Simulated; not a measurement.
# AlN: field gradients as cell or settings change, part 3 of 4

More tests of how the quadrupolar parameters of AlN respond to changes of cell, atoms or settings. The cell is a COD entry. Its positions were relaxed in an earlier run. Planned: z stretched by -2 %, ions relaxed; z stretched by -1 %, ions relaxed; z stretched by +1 %, ions relaxed; z stretched by +2 %, ions relaxed.

DFT, PBE, plane-wave PAW, default files, scalar-relativistic, frozen cores. Earlier steps stand in the parts before.

**4. Z stretched by +1 %, ions relaxed**

input.yaml

```yaml
crystal:
  lattice:
    - [3.11, 0.0, 0.0]
    - [-1.555, 2.6933390058, 0.0]
    - [0.0, 0.0, 5.0298]
  atoms:
    - { symbol: Al, position: [0.6666666667, 0.3333333333, 0.0] }
    - { symbol: Al, position: [0.3333333333, 0.6666666667, 0.5] }
    - { symbol: "N", position: [0.6666666667, 0.3333333333, 0.382] }
    - { symbol: "N", position: [0.3333333333, 0.6666666667, 0.882] }
kpoints:
  mp_grid: { grid: [11, 11, 6] }
scf:
  occupations: { method: fermi_dirac, width: 0.02 }
hamiltonian:
  xc: pbe
  pseudopotentials: { kind: paw, frozen_core: stored }
output:
  forces: true
  stress: true
  populations: true
  efg: { quadrupole_moments_barn: { Al: 0.1466, "N": 0.02044 } }
relax:
  f_tol: 0.02
  max_steps: 60
```

Launch:

```
dft run input.yaml --threads 1 --pin off --max-ram 3072MiB --backend cpu --events-out ev --progress --plain --runs-dir out
```

What it wrote:

```text
Warning: output.stress: scf.convergence.dr2_threshold = 1e-7 eV (the SCF's general default) is looser than the 4e-10 eV advised for a printed stress (1e-10 eV for each atom of the cell: 4). What an SCF threshold leaves in a stress goes as its square root, and in the free energy as the threshold itself, and one threshold admits the most on a small cell: of the crystals measured, under no hybrid functional and no lock of the moments, on runs that ended without the residual-converged pass, on stresses that held no estimate of that error, the worst erred by over 100 MPa in a component at 1e-7 eV an atom and by under 5 at 1e-10. Every solve of this run answers to scf.convergence.dr2_threshold, and the tensor of one is reported: a single SCF on the reported geometry and on this run's grids (its basis.xc_grid and basis.ecutrho_ratio typed), with scf.convergence.dr2_threshold at 4e-10 eV or tighter, prints it and tightens no other solve. Else set scf.convergence.dr2_threshold to 4e-10 eV or tighter. The threshold is an SCF's pass mark: one that does not reach it within its budget of iterations ends unconverged, or closes short of it on a stop that the run arms, and scf.convergence.dr2_threshold's page says what that costs each kind of run
Warning: RAYON_NUM_THREADS=1 ignored (pool sized by the plan → 1); use --threads N
Engine: dft, x86_64-unknown-linux-gnu
Pseudopotentials: kind: paw
Pseudopotential: Al, paw, valence charge 3, recommended cutoff 420 eV (normal), Al.paw
Pseudopotential: N, paw, valence charge 5, recommended cutoff 420 eV (normal), N.paw
Functional definition: PBE
  parameter kappa = 0.804
  parameter beta = 0.06672455060314922
  exchange = pbe_x(kappa = kappa, mu = beta*pi^2/3)
  correlation = pbe_c(beta = beta)
Crystal: 4 atoms, lattice volume = 42.131 Å³
Basis set: ecut = 420 eV, 833 PW (Γ), exchange–correlation on 48×48×72 points (8 copies of the dense FFT grid, shifted against one another)
Bands: 12, of which v1, the nominal top of the filled ones, is band 8 counted from 1 (7 counted from 0)
Symmetry: 12 space group operations
Space group: P63mc (ITA 186), of the structure as read, at distance tolerance 3.5e-5 Å
k-points: 64 of 726 (time reversal used)
Non-local potential: Al, projectors of the file, l = 0: 2, l = 1: 2, l = 2: 1
Non-local potential: N, projectors of the file, l = 0: 2, l = 1: 2, l = 2: 1
PAW form: soft (Blöchl's): semilocal exchange-correlation on the pseudo side does not see the compensation charge
PAW one-centre angular grid: Al, 110 points (default); XC on 64 Gauss nodes
PAW one-centre angular grid: N, 110 points (default); XC on 64 Gauss nodes
Initial density: superposition of atomic densities (neutral atoms: chi_scale 0, normalization atom), corrected by the library's trained network
Initial wavefunctions: pseudopotential atomic-orbital guess
Functional: x = pbe(κ = 0.804, μ = 0.2195149727645171), c = pbe(β = 0.06672455060314922)
SCF iter   1: F=—  HF=-1848.501422 eV  |F-HF|=—  |Δ(HF+E_count)|=         —  Δρ=8.29e-4  dr2=1.53e-4  ethr=1.77e-3  ⟨swp⟩=6.2  Hψ=5196  notcnv=0
preconditioner: auto → none  [insulator: Δε(μ)=4.134 eV  Ē_g=13.069 eV  σ=0.020 eV  W_gap=1.00  n_scr=2 (ndim 8)  ℏωp=22.9 eV  f_vac=0.000  D(μ)=0.00/eV (n_scr^D=0)  ε∞_Penn≈4.1]
SCF iter   2: F=—  HF=-1848.501495 eV  |F-HF|=—  |Δ(HF+E_count)|=   7.29e-5  Δρ=3.93e-4  dr2=2.15e-5  ethr=9.54e-7  ⟨swp⟩=2.3  Hψ=1855  notcnv=0
iter 3 did not close the SCF: its close was put off for the readings that it lacked (scf_convergence_deferred on its scf_iter line)
SCF iter   3: F=-1848.501579 eV  HF=-1848.501576 eV  |F-HF|=2.55e-6  |Δ(HF+E_count)|=   8.13e-5  Δρ=7.58e-5  dr2=1.03e-6  ethr=1.35e-7  ⟨swp⟩=2.5  Hψ=1289  notcnv=0
iter 4 did not close the SCF: its close was put off for the readings that it lacked (scf_convergence_deferred on its scf_iter line)
SCF iter   4: F=-1848.501579 eV  HF=-1848.501579 eV  |F-HF|=1.77e-8  |Δ(HF+E_count)|=   2.86e-6  Δρ=9.84e-6  dr2=1.86e-8  ethr=6.45e-9  ⟨swp⟩=2.0  Hψ=1255  notcnv=0
iter 5 did not close the SCF: its close was put off for the readings that it lacked (scf_convergence_deferred on its scf_iter line)
SCF iter   5: F=-1848.501579 eV  HF=-1848.501579 eV  |F-HF|=2.11e-10  |Δ(HF+E_count)|=   2.07e-8  Δρ=1.60e-6  dr2=4.98e-10  ethr=1.16e-10  ⟨swp⟩=2.3  Hψ=1232  notcnv=0
SCF iter   6: F=-1848.501579 eV  HF=-1848.501579 eV  |F-HF|=1.41e-11  |Δ(HF+E_count)|=  5.39e-11  Δρ=2.24e-7  dr2=9.27e-12  ethr=3.11e-12  ⟨swp⟩=1.0  Hψ=2161  notcnv=0
SCF 1 converged in 6 iterations: F = -1848.501579 eV  dr2 = 9.27e-12
relax step   1: F+E_penalty+E_count = -1848.50157931 eV  Δ(F+E_penalty+E_count) = +0.000e0 eV  max|allowed force component| = 1.201e-1 eV/Å  Δτ_max = 0.0000 Å  (6 SCF iters, dr2 threshold 1.00e-5 eV, accepted)
Initial density: handed on by an earlier stage of this run
Initial wavefunctions: those handed on with the density
iter 1 solved again at ethr=1.75e-7 eV; its pass at ethr=3.10e-3 eV (dr2=2.81e-5 eV) is discarded
SCF iter   1: F=—  HF=-1848.502352 eV  |F-HF|=—  |Δ(HF+E_count)|=         —  Δρ=2.63e-4  dr2=2.95e-5  ethr=1.75e-7  ⟨swp⟩=1.0  Hψ=3143  notcnv=0
preconditioner: auto → none  [insulator: Δε(μ)=4.147 eV  Ē_g=13.070 eV  σ=0.020 eV  W_gap=1.00  n_scr=2 (ndim 8)  ℏωp=22.9 eV  f_vac=0.000  D(μ)=0.00/eV (n_scr^D=0)  ε∞_Penn≈4.1]
SCF iter   2: F=—  HF=-1848.502129 eV  |F-HF|=—  |Δ(HF+E_count)|=   2.23e-4  Δρ=8.18e-5  dr2=2.31e-6  ethr=1.75e-7  ⟨swp⟩=2.8  Hψ=1269  notcnv=0
iter 3 did not close the SCF: its close was put off for the readings that it lacked (scf_convergence_deferred on its scf_iter line)
SCF iter   3: F=-1848.502128 eV  HF=-1848.502128 eV  |F-HF|=1.08e-8  |Δ(HF+E_count)|=   5.42e-7  Δρ=1.94e-5  dr2=6.71e-8  ethr=1.44e-8  ⟨swp⟩=2.6  Hψ=1247  notcnv=0
iter 4 did not close the SCF: its close was put off for the readings that it lacked (scf_convergence_deferred on its scf_iter line)
SCF iter   4: F=-1848.502128 eV  HF=-1848.502128 eV  |F-HF|=1.14e-10  |Δ(HF+E_count)|=   1.30e-8  Δρ=9.07e-7  dr2=1.47e-10  ethr=4.19e-10  ⟨swp⟩=1.6  Hψ=1028  notcnv=0
iter 5 did not close the SCF: its close was put off for the readings that it lacked (scf_convergence_deferred on its scf_iter line)
SCF iter   5: F=-1848.502128 eV  HF=-1848.502128 eV  |F-HF|=1.36e-12  |Δ(HF+E_count)|=  8.80e-11  Δρ=1.12e-7  dr2=2.29e-12  ethr=1.00e-12  ⟨swp⟩=2.5  Hψ=1277  notcnv=0
SCF iter   6: F=-1848.502128 eV  HF=-1848.502128 eV  |F-HF|=2.27e-13  |Δ(HF+E_count)|=  2.50e-12  Δρ=3.00e-8  dr2=3.09e-13  ethr=1.00e-12  ⟨swp⟩=1.0  Hψ=1792  notcnv=0
SCF 2 converged in 6 iterations: F = -1848.502128 eV  dr2 = 3.09e-13
relax step   2: F+E_penalty+E_count = -1848.50212801 eV  Δ(F+E_penalty+E_count) = -5.487e-4 eV  max|allowed force component| = 8.932e-2 eV/Å  Δτ_max = 0.0013 Å  (6 SCF iters, dr2 threshold 9.01e-7 eV, accepted)
SCF iter   1: F=—  HF=-1848.503101 eV  |F-HF|=—  |Δ(HF+E_count)|=         —  Δρ=7.62e-4  dr2=2.48e-4  ethr=1.55e-5  ⟨swp⟩=2.9  Hψ=2625  notcnv=0
preconditioner: auto → none  [insulator: Δε(μ)=4.172 eV  Ē_g=13.068 eV  σ=0.020 eV  W_gap=1.00  n_scr=2 (ndim 8)  ℏωp=22.9 eV  f_vac=0.000  D(μ)=0.00/eV (n_scr^D=0)  ε∞_Penn≈4.1]
SCF iter   2: F=—  HF=-1848.502798 eV  |F-HF|=—  |Δ(HF+E_count)|=   3.03e-4  Δρ=2.41e-4  dr2=2.00e-5  ethr=1.55e-6  ⟨swp⟩=2.0  Hψ=1664  notcnv=0
SCF iter   3: F=—  HF=-1848.502793 eV  |F-HF|=—  |Δ(HF+E_count)|=   4.80e-6  Δρ=5.60e-5  dr2=5.47e-7  ethr=1.25e-7  ⟨swp⟩=2.8  Hψ=1243  notcnv=0
iter 4 did not close the SCF: its close was put off for the readings that it lacked (scf_convergence_deferred on its scf_iter line)
SCF iter   4: F=-1848.502793 eV  HF=-1848.502793 eV  |F-HF|=9.28e-10  |Δ(HF+E_count)|=   1.05e-7  Δρ=2.62e-6  dr2=1.15e-9  ethr=3.42e-9  ⟨swp⟩=1.8  Hψ=1109  notcnv=0
iter 5 did not close the SCF: its close was put off for the readings that it lacked (scf_convergence_deferred on its scf_iter line)
SCF iter   5: F=-1848.502793 eV  HF=-1848.502793 eV  |F-HF|=4.77e-12  |Δ(HF+E_count)|=   1.12e-9  Δρ=3.42e-7  dr2=3.07e-11  ethr=7.17e-12  ⟨swp⟩=2.4  Hψ=1236  notcnv=0
SCF iter   6: F=-1848.502793 eV  HF=-1848.502793 eV  |F-HF|=3.87e-12  |Δ(HF+E_count)|=  9.32e-12  Δρ=1.29e-7  dr2=5.74e-12  ethr=1.00e-12  ⟨swp⟩=1.0  Hψ=2208  notcnv=0
SCF 3 converged in 6 iterations: F = -1848.502793 eV  dr2 = 5.74e-12
relax step   3: F+E_penalty+E_count = -1848.50279308 eV  Δ(F+E_penalty+E_count) = -6.651e-4 eV  max|allowed force component| = 2.372e-3 eV/Å  Δτ_max = 0.0038 Å  (6 SCF iters, dr2 threshold 4.99e-7 eV, accepted)
iter 1 solved again at ethr=3.73e-11 eV; its pass at ethr=3.10e-3 eV (dr2=5.98e-9 eV) is discarded
SCF iter   1: F=—  HF=-1848.503000 eV  |F-HF|=—  |Δ(HF+E_count)|=         —  Δρ=6.99e-6  dr2=7.29e-9  ethr=3.73e-11  ⟨swp⟩=2.3  Hψ=3510  notcnv=0
preconditioner: auto → none  [insulator: Δε(μ)=4.169 eV  Ē_g=13.068 eV  σ=0.020 eV  W_gap=1.00  n_scr=2 (ndim 8)  ℏωp=22.9 eV  f_vac=0.000  D(μ)=0.00/eV (n_scr^D=0)  ε∞_Penn≈4.1]
SCF iter   2: F=—  HF=-1848.502793 eV  |F-HF|=—  |Δ(HF+E_count)|=   2.07e-4  Δρ=3.63e-6  dr2=2.37e-9  ethr=3.73e-11  ⟨swp⟩=1.8  Hψ=2911  notcnv=0
iter 3 did not close the SCF: its close was put off for the readings that it lacked (scf_convergence_deferred on its scf_iter line)
SCF iter   3: F=-1848.502793 eV  HF=-1848.502793 eV  |F-HF|=3.16e-10  |Δ(HF+E_count)|=  2.92e-10  Δρ=2.37e-6  dr2=9.16e-10  ethr=1.48e-11  ⟨swp⟩=1.0  Hψ=768  notcnv=0
iter 4 did not close the SCF: its close was put off for the readings that it lacked (scf_convergence_deferred on its scf_iter line)
SCF iter   4: F=-1848.502793 eV  HF=-1848.502793 eV  |F-HF|=1.60e-10  |Δ(HF+E_count)|=  2.19e-10  Δρ=1.48e-6  dr2=3.30e-10  ethr=5.73e-12  ⟨swp⟩=1.0  Hψ=768  notcnv=0
iter 5 did not close the SCF: its close was put off for the readings that it lacked (scf_convergence_deferred on its scf_iter line)
SCF iter   5: F=-1848.502793 eV  HF=-1848.502793 eV  |F-HF|=8.87e-11  |Δ(HF+E_count)|=  8.59e-11  Δρ=1.09e-6  dr2=1.77e-10  ethr=2.06e-12  ⟨swp⟩=1.0  Hψ=768  notcnv=0
SCF iter   6: F=-1848.502793 eV  HF=-1848.502793 eV  |F-HF|=3.77e-11  |Δ(HF+E_count)|=  6.05e-11  Δρ=7.03e-7  dr2=7.34e-11  ethr=1.10e-12  ⟨swp⟩=1.0  Hψ=1792  notcnv=0
SCF 4 converged in 6 iterations: F = -1848.502793 eV  dr2 = 7.34e-11
relax step   4: F+E_penalty+E_count = -1848.50279308 eV  Δ(F+E_penalty+E_count) = +3.638e-12 eV  max|allowed force component| = 2.374e-3 eV/Å  Δτ_max = 0.0000 Å  (6 SCF iters, accepted)
NSCF: frozen V_eff on 64 k-points
the band table was solved once a step of the walk had ended and its energy, with any forces and stress, was formed, with the checks that follow a solve (4687 applications of the Hamiltonian). They found nothing against the state; the energy, forces and stress were not computed again (output.eigenvalues in the input reference)
SCF converged after 6 iterations
Free energy (F): -1848.502793 eV
Harris-Foulkes:  -1848.502793 eV  (|F-HF|=3.77e-11)
Internal energy: -1848.502793 eV  (E = F + TS)
E sigma→0 (E₀):  -1848.502793 eV
Fermi energy:    9.090713 eV
--- Per-component energies (eV) ---
  E_band       = 29.284582
  E_kinetic    = 318.257495
  E_local      = -449.597848  (includes V_loc(G=0)·N_el)
  E_nonlocal   = 110.716790
  E_hartree    = 156.030895
  E_xc         = -203.522012
  E_vxc        = -215.730487  (∫ρ·V_xc dr)
  E_paw        = -1190.220108  (= ΣΔE_a)
  E_vpaw       = -46.423356  (= ΣTr[D̂ρ^β])
  E_aug_tail   = 0.000195  (compensation charges beyond the density's cutoff)
  E_ewald      = -590.168201
  E_smearing   = -0.000000  (= −TS)
  E_closure    = -0.000000  (closes the sum)
  Σ components = -1848.502793   (vs F -1848.502793, Δ=0.00e0)
--- Forces (eV/Å), atoms counted from 1 ---
  atom   1  Al     0.00000000    -0.00000000    -0.00238306
  atom   2  Al     0.00000000     0.00000000    -0.00238306
  atom   3  N     -0.00000000     0.00000000     0.00236507
  atom   4  N      0.00000000    -0.00000000     0.00236507
  max |Σ_I F_I| component: 3.60e-5 eV/Å
--- Stress (GPa, compression-positive) ---
        3.072620       0.000000      -0.000000
        0.000000       3.072620       0.000000
       -0.000000       0.000000       0.452587
  P = ⅓ Tr σ = 2.1993 GPa (21.993 kbar)
--- PAW observables at the nuclei: V_zz in 10²¹ V/m², potentials from the cell's mean, atoms counted from 1 ---
  atom   1  Al V_zz =    +0.461219   η = 0.0000   by run symmetry: allowed   C_q = +1.6349 MHz
            electrostatic potential = -1231.148623 V   contact ρ = none
  atom   2  Al V_zz =    +0.461219   η = 0.0000   by run symmetry: allowed   C_q = +1.6349 MHz
            electrostatic potential = -1231.148623 V   contact ρ = none
  atom   3  N  V_zz =    +0.158031   η = 0.0000   by run symmetry: allowed   C_q = +0.0781 MHz
            electrostatic potential = -516.546063 V   contact ρ = none
  atom   4  N  V_zz =    +0.158031   η = 0.0000   by run symmetry: allowed   C_q = +0.0781 MHz
            electrostatic potential = -516.546063 V   contact ρ = none
--- Band table (eV; the first three rows and the last of 64) ---
  k-point 0: bands = ["-8.0625", "-5.9882", "1.0786", "6.2526", "6.2526", "6.8704", "6.8704", "7.0007", "11.1695", "13.7394", "17.5296", "18.2525"]
  k-point 1: bands = ["-7.9591", "-6.1869", "1.4402", "6.2920", "6.2920", "6.3986", "6.8271", "6.8271", "11.6710", "13.7982", "17.3610", "18.2236"]
  k-point 2: bands = ["-7.6599", "-6.6616", "2.3934", "5.1149", "6.4006", "6.4006", "6.7096", "6.7096", "12.6399", "13.8332", "17.0971", "18.0759"]
  k-point 63: bands = ["-5.5697", "-5.5697", "2.1668", "2.1668", "3.4459", "3.4459", "6.2065", "6.2065", "14.0282", "14.0282", "15.2114", "15.2114"]
--- Relaxed structure (4 steps of the walk, 4 accepted, 0 SCFs on fresh bases) ---
  F+E_penalty+E_count = -1848.50279308 eV   max|allowed force component| = 2.374e-3 eV/Å
  atoms:
    - { symbol: Al, position: [0.6666666666666665, 0.3333333333333333, 0.0010151863963265514] }
    - { symbol: Al, position: [0.3333333333333333, 0.6666666666666666, 0.5010151863963265] }
    - { symbol: N, position: [0.6666666666666665, 0.3333333333333333, 0.3809848136036734] }
    - { symbol: N, position: [0.3333333333333333, 0.6666666666666666, 0.8809848136036734] }
--- Löwdin populations: 4 sites ---
  site symbol       q [e]
     0     Al      1.9067
     1     Al      1.9067
     2      N      6.0298
     3      N      6.0298
  spilling = 0.007939 (of n_electrons = 16.000000)
```

Run time: 25 s. Hardware: 1 thread of Intel Xeon at 2.50GHz (Skylake/Cascade Lake), shared host; peak memory 0.37 GiB.

Relaxation path:

```tsv
step	energy change (eV)	largest force component (eV/Å)
1	0.0000	0.120
2	-0.0005	0.089
3	-0.0012	0.002
4	-0.0012	0.002
```


The run ends with gap on the mesh 4.17 eV, largest force 0.002 eV/Å, pressure 2.2 GPa.

Beside the values of step 2 (V_zz in 10²¹ V/m²):

```tsv
site	atoms	V_zz, step 2	V_zz, step 4	η, step 2	η, step 4
Al	1, 2	0.50	0.46	0.00	0.00
N	3, 4	-0.31	0.16	0.00	0.00
```

With rigid cores the core electrons don't respond to the crystal's field.

(Continued in part 4 of 4.)
